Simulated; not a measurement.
# CdTe: single points about a listed cell, part 2 of 2

A set of self-consistent runs on CdTe under further strains and shifts, other functionals, to map its energy surface near the listed cell.

DFT PBEsol, scalar-relativistic, plane waves, PAW. Earlier steps stand in the parts before.

**4. Another functional, on a distorted cell: LDA**

The change: strain xx, yy, zz, yz, xz, xy = -0.2, -0.2, -0.2, +0.0, +0.0, +0.0 %.

input.yaml

```yaml
crystal:
  lattice:
    - [4.6219619823, 0.0, 0.0]
    - [-2.3109809912, 4.002736492, 0.0]
    - [0.0, 0.0, 7.5838822455]
  atoms:
    - { symbol: Cd, position: [0.33333333, 0.66666667, 0.00036456] }
    - { symbol: Cd, position: [0.66666667, 0.33333333, 0.50036456] }
    - { symbol: Te, position: [0.33333333, 0.66666667, 0.37463544] }
    - { symbol: Te, position: [0.66666667, 0.33333333, 0.87463544] }
basis:
  ecutwfc: 420
kpoints:
  mp_grid: { grid: [9, 9, 6] }
hamiltonian:
  xc: lda
scf:
  occupations: { method: gaussian, width: 0.05 }
output:
  forces: true
  stress: true
  eigenvalues: true
  write_density: true
  write_potential: true
  elf: true
  volumetric_format: npy
```

The run is started by

```console
dft run input.yaml --threads 1 --pin off --max-ram 1331MiB --backend cpu --events-out ev --progress --plain --runs-dir out
```

Log:

```text
Warning: RAYON_NUM_THREADS=1 ignored (pool sized by the plan → 1); use --threads N
Engine: dft, aarch64-unknown-linux-gnu
Pseudopotentials: kind: paw
Pseudopotential: Cd, paw, valence charge 20, recommended cutoff 420 eV (normal), Cd.paw
Pseudopotential: Te, paw, valence charge 16, recommended cutoff 420 eV (normal), Te.paw
Functional definition: SPW92
  exchange = slater_x
  correlation = pw_c
Crystal: 4 atoms, lattice volume = 140.306 Å³
Basis set: ecut = 420 eV, 2767 PW (Γ)
Bands: 44, of which v1, the nominal top of the filled ones, is band 36 counted from 1 (35 counted from 0)
Symmetry: 12 space group operations
Space group: P63mc (ITA 186), of the structure as read, at distance tolerance 5.2e-5 Å
k-points: 48 of 486 (time reversal used)
Non-local potential: Cd, projectors of the file, l = 0: 3, l = 1: 2, l = 2: 2, l = 3: 1
Non-local potential: Te, projectors of the file, l = 0: 2, l = 1: 2, l = 2: 2, l = 3: 2
PAW form: soft (Blöchl's): semilocal exchange-correlation on the pseudo side does not see the compensation charge
PAW frozen core: Cd, regenerated for the run's functional, and the local potential with it (the file was generated under x = pbe(κ = 0.804, μ = 0.2195149727645171), c = pbe(β = 0.06672455060314922))
PAW frozen core: Te, regenerated for the run's functional, and the local potential with it (the file was generated under x = pbe(κ = 0.804, μ = 0.2195149727645171), c = pbe(β = 0.06672455060314922))
PAW one-centre angular grid: Cd, 590 points (default); XC on 64 Gauss nodes
PAW one-centre angular grid: Te, 590 points (default); XC on 64 Gauss nodes
Initial density: superposition of atomic densities (neutral atoms: chi_scale 0, normalization atom), corrected by the library's trained network
Initial wavefunctions: pseudopotential atomic-orbital guess
Functional: x = slater, c = lda
SCF iter   1: F=—  HF=-29891.550888 eV  |F-HF|=—  |Δ(HF+E_count)|=         —  Δρ=6.39e-3  dr2=4.39e-2  ethr=1.77e-3  ⟨swp⟩=7.4  Hψ=8480  notcnv=0  defer=21
preconditioner: auto → Resta (q_TF=auto, 2.441 Å⁻¹)  ε∞=3.9  [insulator: Δε(μ)=0.413 eV  Ē_g=11.111 eV  σ=0.050 eV  W_gap=1.00  n_scr=34 (ndim 8)  ℏωp=18.8 eV  f_vac=0.197  D(μ)=0.00/eV (n_scr^D=0)  ε∞_Penn≈3.9]
SCF iter   2: F=—  HF=-29891.537240 eV  |F-HF|=—  |Δ(HF+E_count)|=   1.36e-2  Δρ=2.59e-3  dr2=8.50e-3  ethr=6.09e-5  ⟨swp⟩=2.0  Hψ=3586  notcnv=0  defer=125
SCF iter   3: F=—  HF=-29891.535573 eV  |F-HF|=—  |Δ(HF+E_count)|=   1.67e-3  Δρ=7.79e-4  dr2=7.47e-4  ethr=1.18e-5  ⟨swp⟩=2.0  Hψ=2566  notcnv=0  defer=125
SCF iter   4: F=—  HF=-29891.535585 eV  |F-HF|=—  |Δ(HF+E_count)|=   1.22e-5  Δρ=2.05e-4  dr2=7.52e-5  ethr=1.04e-6  ⟨swp⟩=2.2  Hψ=2789  notcnv=0  defer=125
SCF iter   5: F=—  HF=-29891.535612 eV  |F-HF|=—  |Δ(HF+E_count)|=   2.77e-5  Δρ=5.82e-5  dr2=8.27e-6  ethr=1.04e-7  ⟨swp⟩=2.6  Hψ=3032  notcnv=0  defer=125
SCF iter   6: F=—  HF=-29891.535617 eV  |F-HF|=—  |Δ(HF+E_count)|=   4.81e-6  Δρ=1.35e-5  dr2=4.38e-7  ethr=1.15e-8  ⟨swp⟩=2.0  Hψ=2404  notcnv=0  defer=125
SCF iter   7: F=-29891.535618 eV  HF=-29891.535618 eV  |F-HF|=8.69e-9  |Δ(HF+E_count)|=   2.69e-7  Δρ=2.90e-6  dr2=1.53e-8  ethr=1.39e-10  ⟨swp⟩=14.7  Hψ=15421  notcnv=0
SCF 1 converged in 7 iterations: F = -29891.535618 eV  dr2 = 1.53e-8
SCF converged after 7 iterations
Free energy (F): -29891.535618 eV
Harris-Foulkes:  -29891.535618 eV  (|F-HF|=8.69e-9)
Internal energy: -29891.535618 eV  (E = F + TS)
E sigma→0 (E₀):  -29891.535618 eV
Fermi energy:    6.968034 eV
--- Per-component energies (eV) ---
  E_band       = -1624.519104
  E_kinetic    = 1372.490017
  E_local      = -11016.309470  (includes V_loc(G=0)·N_el)
  E_nonlocal   = -527.728385
  E_hartree    = 5523.671572
  E_xc         = -597.383539
  E_vxc        = -650.814465  (∫ρ·V_xc dr)
  E_paw        = -16915.710727  (= ΣΔE_a)
  E_vpaw       = -1849.503413  (= ΣTr[D̂ρ^β])
  E_aug_tail   = -0.000386  (compensation charges beyond the density's cutoff)
  E_ewald      = -7733.455160
  E_core_change = 2.890460  (= ΣΔE_core)
  E_smearing   = -0.000000  (= −TS)
  E_closure    = -0.000000  (closes the sum)
  Σ components = -29891.535618   (vs F -29891.535618, Δ=0.00e0)
--- Forces (eV/Å), atoms counted from 1 ---
  atom   1  Cd     0.00000000     0.00000000    -0.00881046
  atom   2  Cd    -0.00000000    -0.00000000    -0.00881046
  atom   3  Te     0.00000000     0.00000000     0.00881018
  atom   4  Te    -0.00000000    -0.00000000     0.00881018
  max |Σ_I F_I| component: 5.54e-7 eV/Å
--- Stress (GPa, compression-positive) ---
       -2.507677       0.000000       0.000000
       -0.000000      -2.507677      -0.000000
        0.000000      -0.000000      -2.514265
  P = ⅓ Tr σ = -2.5099 GPa (-25.099 kbar)
--- Band table (eV; the first three rows and the last of 48) ---
  k-point 0: bands = ["-95.1030", "-95.1030", "-56.2435", "-56.2435", "-56.2435", "-56.2435", "-56.2433", "-56.2432", "-29.1911", "-29.1911", "-29.1892", "-29.1892", "-29.1891", "-29.1891", "-29.1821", "-29.1821", "-29.1818", "-29.1818", "-4.3907", "-4.0106", "-1.4425", "-1.4363", "-1.4363", "-1.3924", "-1.3924", "-1.2183", "-1.2183", "-1.1881", "-1.1881", "-0.8898", "2.3889", "5.9767", "5.9767", "6.6626", "6.7374", "6.7374", "7.1950", "8.1905", "11.2153", "11.2153", "11.4278", "12.3835", "12.3835", "13.7839"]
  k-point 1: bands = ["-95.1030", "-95.1030", "-56.2435", "-56.2435", "-56.2435", "-56.2435", "-56.2433", "-56.2432", "-29.1911", "-29.1911", "-29.1892", "-29.1892", "-29.1891", "-29.1891", "-29.1820", "-29.1820", "-29.1818", "-29.1818", "-4.3648", "-4.0349", "-1.4339", "-1.4339", "-1.4259", "-1.3960", "-1.3960", "-1.2158", "-1.2158", "-1.1896", "-1.1896", "-0.9622", "2.6051", "5.8904", "6.0217", "6.0217", "6.6790", "6.6790", "7.8814", "8.2452", "11.2609", "11.2671", "11.2671", "12.2587", "12.2587", "13.6059"]
  k-point 2: bands = ["-95.1030", "-95.1030", "-56.2435", "-56.2435", "-56.2435", "-56.2435", "-56.2433", "-56.2432", "-29.1911", "-29.1911", "-29.1892", "-29.1892", "-29.1891", "-29.1891", "-29.1820", "-29.1820", "-29.1818", "-29.1818", "-4.2938", "-4.1026", "-1.4271", "-1.4271", "-1.4053", "-1.4053", "-1.3711", "-1.2093", "-1.2093", "-1.1941", "-1.1941", "-1.1187", "3.1797", "4.9109", "6.1482", "6.1482", "6.5260", "6.5260", "8.3931", "8.4672", "11.2260", "11.4215", "11.4215", "11.9742", "11.9742", "12.7187"]
  k-point 47: bands = ["-95.1030", "-95.1030", "-56.2435", "-56.2435", "-56.2435", "-56.2435", "-56.2432", "-56.2432", "-29.1908", "-29.1908", "-29.1892", "-29.1892", "-29.1891", "-29.1891", "-29.1818", "-29.1818", "-29.1818", "-29.1818", "-3.9174", "-3.9174", "-1.3464", "-1.3464", "-1.3425", "-1.3425", "-1.2187", "-1.2187", "-1.2156", "-1.2156", "-0.7517", "-0.7517", "2.5258", "2.5258", "4.3450", "4.3450", "5.6134", "5.6134", "9.4765", "9.4765", "11.6476", "11.6476", "12.1951", "12.1951", "13.9456", "13.9456"]
```

Run time: 65 s. Hardware: 1 thread of an Arm CPU, shared host; peak memory 0.5 GiB.

Density in a lattice plane of the grid's cell (edges 4.62 and 7.58 Å, at 0.333 of the third edge), which holds Cd and Te.

Ten even steps from '0' (0.01 e/Å³) to '9' (24.38 e/Å³):
```
00000000011000
00000000255100
00000000255100
00000000011000
00000000000000
00000000000000
00000000000000
00000000010000
00000000254100
00000000498300
00000000254100
00000000000000
00000000000000
00000000000000
00000000000000
00000000000000
00000000000000
00000000000000
00000000000000
00000000000000
```
Columns run along the first of these edges and rows up along the second, over one cell in 14 and 20 even steps from the bottom left corner. Atoms in the plane (fractional): Cd at (0.67, 0.50), Te at (0.67, 0.87).

ELF in the same plane.

Ten even steps from '0' (0.01) to '9' (0.89):
```
42112575422467
52113665100257
62113664100257
52002665422467
31001467666676
10000245666653
00000122222221
10001112344321
22322123577531
24554224799631
46665323577522
57776422344322
66776521222123
56666421111113
34554210000001
12322100000000
01111000000000
11111112343321
21111246666653
21112367655675
```
Columns run along the first of these edges and rows up along the second, over one cell in 14 and 20 even steps from the bottom left corner. Atoms in the plane (fractional): Cd at (0.67, 0.50), Te at (0.67, 0.87).

Both are smooth fields of the valence electrons: close to the nuclei they are not physical.

Outside the cores ELF peaks at 0.67 beside Te, off the lines to its neighbours, 1.3 Å from Te; 0.66 on the Te–Cd line, 1.2 Å from Te.

**5. Summary of results**

The summary covers parts 1 to 2.

```
step                                          case  energy (meV/atom)  pressure (GPa)  largest force (eV/Å)  gap on the mesh (eV)
   2           functional and cell changed: r2SCAN                n/a             0.0                  0.00                  1.21
   3                a distortion of lower symmetry               +0.0            -3.7                  0.44                  0.36
   4  another functional, on a distorted cell: LDA                n/a            -2.5                  0.01                  0.46
```

Energies are counted from step 3, with the smearing taken to zero. Other atoms or functionals have another zero of energy (n/a). 

In words: These runs have no spin-orbit coupling; with Te it would split and shift bands.

These are semilocal Kohn-Sham gaps, which aren't the measured quantity. Such gaps usually fall short of the measured ones; spin-orbit coupling, left out here, narrows gaps with Te, so the two errors partly cancel.
